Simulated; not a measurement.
# CH5FSSi: single points with varied inputs

Aim: run CH5FSSi under a spread of inputs, and see what each costs and gives.

The runs use an electronic-structure code, Gaussian basis; the settings change from run to run.

**1. The geometry**

The structure was relaxed beforehand with PBE0-D4 in a triple-zeta def2 set.

SMILES `FCS[SiH3]`, 9 atoms, charge 0, spin multiplicity 1.

Atoms are counted from 1 here; the program's logs count them from 0.

Bond lengths: F1–C2 1.373 Å, C2–S3 1.802 Å, C2–H5 1.092 Å, C2–H6 1.092 Å, S3–Si4 2.139 Å, Si4–H7 1.483 Å, Si4–H8 1.483 Å, Si4–H9 1.487 Å. Angles: F1–C2–S3 112.7°, F1–C2–H5 108.1°, F1–C2–H6 108.6°, S3–C2–H5 110.6°, S3–C2–H6 106.5°, H5–C2–H6 110.4°, C2–S3–Si4 99.5°, S3–Si4–H7 105.6°, S3–Si4–H8 112.5°, S3–Si4–H9 108.8°, H7–Si4–H8 109.8°, H7–Si4–H9 110.9°, H8–Si4–H9 109.2°.

**2. r2SCANh/pcseg-2**

Set apart from the defaults: charge +1, multiplicity 2, restricted open-shell orbitals.

Contents of in.yaml:

```yaml
crystal:
  periodic: [false, false, false]
  atoms:
    - {symbol: F, position_ang: [-1.766538, 1.012311, 0.457175]}
    - {symbol: C, position_ang: [-0.437963, 1.353791, 0.520368]}
    - {symbol: S, position_ang: [0.586552, 0.034263, 1.195245]}
    - {symbol: Si, position_ang: [0.527093, -1.334281, -0.448220]}
    - {symbol: H, position_ang: [-0.107530, 1.620168, -0.485583]}
    - {symbol: H, position_ang: [-0.329239, 2.205773, 1.194222]}
    - {symbol: H, position_ang: [1.594383, -2.327644, -0.179056]}
    - {symbol: H, position_ang: [-0.781211, -2.022527, -0.566913]}
    - {symbol: H, position_ang: [0.802954, -0.588156, -1.704337]}
basis:
  gaussian: {orbitals: pcseg-2}
total_charge: 1
magnetization: {spin_polarized: false, initial_magnetization: 1}
hamiltonian: {xc: {name: r2SCANh}}
output: {forces: true}
```

Started as:

```
> dft run in.yaml --threads 2 --pin off --events-out ev --progress --plain --max-ram 4352MiB
```

The log of the run (excerpt; [...] marks lines left out):

```text
Functional definition: r2SCANh
  name "r2SCANh"
  cite "Bursch, Neugebauer, Ehlert & Grimme, J. Chem. Phys. 156, 134105 (2022) doi:10.1063/5.0086040"
  cite "Furness, Kaplan, Ning, Perdew & Sun, J. Phys. Chem. Lett. 11, 8208 (2020) doi:10.1021/acs.jpclett.0c02405"
  cite "Furness, Kaplan, Ning, Perdew & Sun, J. Phys. Chem. Lett. 11, 9248 (2020) doi:10.1021/acs.jpclett.0c03077"
  parent r2scan
[...]
1083 factors; their error is unknown
[...]
mean field -22537.72180074 eV, -828.2459995606 hartree, gradient 1.7e-5 eV, S^2 0.750000; 4 other end points of the search recorded, 0 dependent functions left out
[...]
reference -22537.72181747 eV, -828.2460001756 hartree; 25, 24 occupied and 173, 174 virtual orbitals, 1083 factors
Total energy: -22537.72181747 eV, -828.2460001756 hartree
Atom 0 at    -1.766538     1.012311     0.457175 Å, force     0.969580    -0.323781     0.120404 eV/Å
Atom 1 at    -0.437963     1.353791     0.520368 Å, force    -1.386130     1.351737    -0.138675 eV/Å
Atom 2 at     0.586552     0.034263     1.195245 Å, force     0.103165     0.017710     0.472664 eV/Å
Atom 3 at     0.527093    -1.334281    -0.448220 Å, force     0.415311    -1.613523    -1.332463 eV/Å
Atom 4 at    -0.107530     1.620168    -0.485583 Å, force     0.270058    -0.136793     0.059680 eV/Å
Atom 5 at    -0.329239     2.205773     1.194222 Å, force    -0.004470    -0.110526    -0.014637 eV/Å
Atom 6 at     1.594383    -2.327644    -0.179056 Å, force    -0.114747     0.247497     0.208869 eV/Å
Atom 7 at    -0.781211    -2.022527    -0.566913 Å, force    -0.176589     0.246367     0.304507 eV/Å
Atom 8 at     0.802954    -0.588156    -1.704337 Å, force    -0.076179     0.321313     0.319650 eV/Å
Dipole moment:     0.492007    -0.009514    -0.082805 e Å
```

Run time: 19 s. Hardware: 2 threads of Arm Neoverse V1, shared host; peak memory 0.67 GiB.

Largest force 2.133 eV/Å.

**3. CCSD/def2-mTZVPP**

This run has relativity set to none.

in.yaml: that of step 2 with these lines changed.

```diff
@@ -13,6 +13,4 @@
 basis:
-  gaussian: {orbitals: pcseg-2}
-total_charge: 1
-magnetization: {spin_polarized: false, initial_magnetization: 1}
-hamiltonian: {xc: {name: r2SCANh}}
-output: {forces: true}
+  gaussian: {orbitals: def2-mTZVPP}
+hamiltonian: {xc: {name: HF}, pseudopotentials: {relativity: none}}
+correlation: {method: ccsd}
```

The command is unchanged.

The log of the run (excerpt; [...] marks lines left out):

```text
Functional definition: HF
  name "HF"
  cite "Fock, Z. Phys. 61, 126 (1930) doi:10.1007/BF01340294"
  parent pbe
[...]
1121 factors; integrals over basis functions are off by at most 1.3e-3 eV
[...]
mean field -22497.13776579 eV, -826.7545637850 hartree, gradient 4.1e-6 eV, S^2 0.000000; 0 other end points of the search recorded, 0 dependent functions left out
12 core orbitals not correlated: weight in the atoms' cores, before any rotation towards them, 1.000 or more for the frozen orbitals, at most 0.000 for the correlated occupied ones
reference -22497.13776579 eV, -826.7545637850 hartree; 13, 13 occupied and 97, 97 virtual orbitals, 1121 factors
second order -16.62558946 eV of doubles, -0.00000000 eV of singles
cycle   1  -17.25449837 eV  change   -6.3e-1 eV  update   9.7e-2
[...]
cycle   9  -17.83189904 eV  change   -2.5e-5 eV  update   2.0e-5
Total energy: -22514.96966483 eV, -827.4098739879 hartree
```

It took 6 s on 2 threads of Arm Neoverse V1, shared host; peak memory 0.62 GiB.

T1 0.012.

**4. PBE/6-31G***

in.yaml: that of step 3 with these lines changed.

```diff
@@ -13,4 +13,4 @@
 basis:
-  gaussian: {orbitals: def2-mTZVPP}
-hamiltonian: {xc: {name: HF}, pseudopotentials: {relativity: none}}
-correlation: {method: ccsd}
+  gaussian: {orbitals: "6-31G*"}
+hamiltonian: {xc: {name: PBE}}
+output: {forces: true}
```

Launched as before.

The log of the run (excerpt; [...] marks lines left out):

```text
Functional definition: PBE
  name "PBE"
  cite "Perdew, Burke & Ernzerhof, Phys. Rev. Lett. 77, 3865 (1996) doi:10.1103/PhysRevLett.77.3865"
  parent pbe
[...]
935 factors; their error is unknown
[...]
mean field -22534.33143290 eV, -828.1214058405 hartree, gradient 4.4e-5 eV, S^2 0.000000; 0 other end points of the search recorded, 0 dependent functions left out
[...]
reference -22534.33146404 eV, -828.1214069849 hartree; 25, 25 occupied and 53, 53 virtual orbitals, 935 factors
Total energy: -22534.33146404 eV, -828.1214069849 hartree
Atom 0 at    -1.766538     1.012311     0.457175 Å, force    -0.593693    -0.206619    -0.084691 eV/Å
Atom 1 at    -0.437963     1.353791     0.520368 Å, force    -0.107934     0.201883    -0.052930 eV/Å
Atom 2 at     0.586552     0.034263     1.195245 Å, force     0.465273    -0.228379     0.515273 eV/Å
Atom 3 at     0.527093    -1.334281    -0.448220 Å, force    -0.064750    -0.045300     0.012020 eV/Å
Atom 4 at    -0.107530     1.620168    -0.485583 Å, force     0.196332     0.158675    -0.359368 eV/Å
Atom 5 at    -0.329239     2.205773     1.194222 Å, force     0.111262     0.341204     0.244004 eV/Å
Atom 6 at     1.594383    -2.327644    -0.179056 Å, force     0.180385    -0.181628     0.023641 eV/Å
Atom 7 at    -0.781211    -2.022527    -0.566913 Å, force    -0.218724    -0.160791    -0.059581 eV/Å
Atom 8 at     0.802954    -0.588156    -1.704337 Å, force     0.031848     0.120953    -0.238368 eV/Å
Dipole moment:     0.128325     0.121846    -0.232155 e Å
```

Run time: 1.2 s. Hardware: 2 threads of Arm Neoverse V1, shared host.

Largest force 0.731 eV/Å, dipole 1.40 D.

**5. r2SCANh/def2-mTZVP**

Set apart from the defaults: atoms shaken by 0.08 Å, D3(BJ) with three-body dispersion, high accuracy.

Contents of in.yaml:

```yaml
crystal:
  periodic: [false, false, false]
  atoms:
    - {symbol: F, position_ang: [-1.780468, 1.066906, 0.454458]}
    - {symbol: C, position_ang: [-0.515997, 1.461738, 0.519284]}
    - {symbol: S, position_ang: [0.601080, 0.022325, 1.254929]}
    - {symbol: Si, position_ang: [0.522560, -1.268483, -0.417988]}
    - {symbol: H, position_ang: [-0.109417, 1.618713, -0.508117]}
    - {symbol: H, position_ang: [-0.342703, 2.287599, 1.099926]}
    - {symbol: H, position_ang: [1.579871, -2.280678, -0.291686]}
    - {symbol: H, position_ang: [-0.676494, -1.953746, -0.593551]}
    - {symbol: H, position_ang: [0.810605, -0.739105, -1.671745]}
basis:
  gaussian: {orbitals: def2-mTZVP}
hamiltonian: {xc: {name: r2SCANh}, dispersion: d3bjatm}
accuracy: high
output: {forces: true}
```

Same command.

The log of the run (excerpt; [...] marks lines left out):

```text
Functional definition: r2SCANh
  name "r2SCANh"
  cite "Bursch, Neugebauer, Ehlert & Grimme, J. Chem. Phys. 156, 134105 (2022) doi:10.1063/5.0086040"
  cite "Furness, Kaplan, Ning, Perdew & Sun, J. Phys. Chem. Lett. 11, 8208 (2020) doi:10.1021/acs.jpclett.0c02405"
  cite "Furness, Kaplan, Ning, Perdew & Sun, J. Phys. Chem. Lett. 11, 9248 (2020) doi:10.1021/acs.jpclett.0c03077"
  parent r2scan
[...]
1999 factors; integrals over basis functions are off by at most 3.6e-9 eV
[...]
mean field -22545.96275777 eV, -828.5488491455 hartree, gradient 2.6e-8 eV, S^2 0.000000; 0 other end points of the search recorded, 0 dependent functions left out
[...]
reference -22545.96275856 eV, -828.5488491748 hartree; 25, 25 occupied and 72, 72 virtual orbitals, 1999 factors
Total energy: -22546.01828644 eV, -828.5508897867 hartree
Atom 0 at    -1.780468     1.066906     0.454458 Å, force    -1.302135    -0.003745     0.133710 eV/Å
Atom 1 at    -0.515997     1.461738     0.519284 Å, force     2.437291    -3.107731    -2.199142 eV/Å
Atom 2 at     0.601080     0.022325     1.254929 Å, force    -0.715406     1.446065    -0.256981 eV/Å
Atom 3 at     0.522560    -1.268483    -0.417988 Å, force     1.235304    -0.625402     1.182514 eV/Å
Atom 4 at    -0.109417     1.618713    -0.508117 Å, force    -0.430212     0.021581     0.692238 eV/Å
Atom 5 at    -0.342703     2.287599     1.099926 Å, force     0.056187     1.948721     1.743505 eV/Å
Atom 6 at     1.579871    -2.280678    -0.291686 Å, force     0.223348    -0.207254     0.435846 eV/Å
Atom 7 at    -0.676494    -1.953746    -0.593551 Å, force    -1.891477    -0.900943     0.014261 eV/Å
Atom 8 at     0.810605    -0.739105    -1.671745 Å, force     0.387100     1.428707    -1.745951 eV/Å
Dipole moment:     0.056566     0.306621    -0.193084 e Å
```

Run time: 13 s. Hardware: 2 threads of Arm Neoverse V1, shared host; peak memory 0.43 GiB.

Largest force 4.520 eV/Å, dipole 1.76 D.

**6. wB97M-V/ANO-RCC-VTZP**

Set apart from the defaults: a point charge of 1.00 e beside it.

Contents of in.yaml:

```yaml
crystal:
  periodic: [false, false, false]
  atoms:
    - {symbol: F, position_ang: [-1.766538, 1.012311, 0.457175]}
    - {symbol: C, position_ang: [-0.437963, 1.353791, 0.520368]}
    - {symbol: S, position_ang: [0.586552, 0.034263, 1.195245]}
    - {symbol: Si, position_ang: [0.527093, -1.334281, -0.448220]}
    - {symbol: H, position_ang: [-0.107530, 1.620168, -0.485583]}
    - {symbol: H, position_ang: [-0.329239, 2.205773, 1.194222]}
    - {symbol: H, position_ang: [1.594383, -2.327644, -0.179056]}
    - {symbol: H, position_ang: [-0.781211, -2.022527, -0.566913]}
    - {symbol: H, position_ang: [0.802954, -0.588156, -1.704337]}
basis:
  gaussian: {orbitals: ANO-RCC-VTZP, point_charges: [{charge: 1.00, position_ang: [6.429, -0.440, -0.603]}]}
hamiltonian: {xc: {name: wB97M-V}}
```

Same command.

The log of the run (excerpt; [...] marks lines left out):

```text
Functional definition: wB97M-V
  name "wB97M-V"
  cite "Mardirossian & Head-Gordon, J. Chem. Phys. 144, 214110 (2016) doi:10.1063/1.4952647"
  cite "Becke, J. Chem. Phys. 107, 8554 (1997) doi:10.1063/1.475007"
  cite "Vydrov & Van Voorhis, J. Chem. Phys. 133, 244103 (2010) doi:10.1063/1.3521275"
  # Of w^i u^j: cxij and so on, Table III.
[...]
  gx(w, u) = 1 - cx + cx01*u + cx10*w
  gss(w, u) = css00 + css04*u^4 + css10*w + css20*w^2 + css43*w^4*u^3
  gos(w, u) = cos00 + cos10*w + (cos20 + cos21*u)*w^2 + (cos60 + cos61*u)*w^6
[...]
      + integral(e_c_pw_mod_opposite_spin*gos(b97_w_opposite, b97_u_opposite)) + vv10(b, c)
1410 factors; their error is unknown
378 factors; integrals over basis functions are off by at most 7.7e-6 eV
[...]
mean field -22597.32689855 eV, -830.4364465034 hartree, gradient 5.7e-5 eV, S^2 0.000000; 0 other end points of the search recorded, 0 dependent functions left out
reference -22597.32697512 eV, -830.4364493173 hartree; 25, 25 occupied and 173, 173 virtual orbitals, 1410 factors
Total energy: -22597.32697512 eV, -830.4364493173 hartree
Relativity: scalar
```

Run time: 23 s. Hardware: 2 threads of Arm Neoverse V1, shared host; peak memory 0.61 GiB.

[end of part 1 of 2]
